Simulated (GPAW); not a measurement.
TaN:

```
CELL_PARAMETERS angstrom
0.00000 2.17900 2.17900
2.17900 0.00000 2.17900
2.17900 2.17900 0.00000
ATOMIC_POSITIONS crystal
Ta 0.50000 0.50000 0.50000
N 0.00000 0.00000 0.00000
```

Base run:

* Program: GPAW 26.7.0
* Functional: PBEsol
* Potentials or basis: PAW data sets generated in the run's folder for this functional
* Cutoff: 800 eV
* Basis: pw
* k mesh: 10 × 10 × 10
* Occupations: fermi-dirac, width 0.05 eV
* Spin: no spin polarisation
* Hubbard terms: Ta d U = 8 eV

Its results: pressure 29.7 GPa.

Q: After a change of settings the same cell gave: pressure 15.4 GPa. Which change was it?
A. hubbard terms from Ta d U = 8 eV to none
B. hubbard terms from Ta d U = 8 eV to Ta d U = 6 eV
C. hubbard terms from Ta d U = 8 eV to Ta d U = 4 eV

A: C.

Caveats: U without spin polarisation on a metal has little footing; the pressure on the cell as given is tens of GPa (some runs).

Runs at the PBE level aren't shown here.

Wall-clock times with 2 atoms in the input: PBEsol band structure, 44 s; PBEsol+U band structure (7 runs), 44 to 49 s each. They ran on one thread of Arm Neoverse V1. Each time covers all that its run computed. The hosts were shared, so the times are rough.
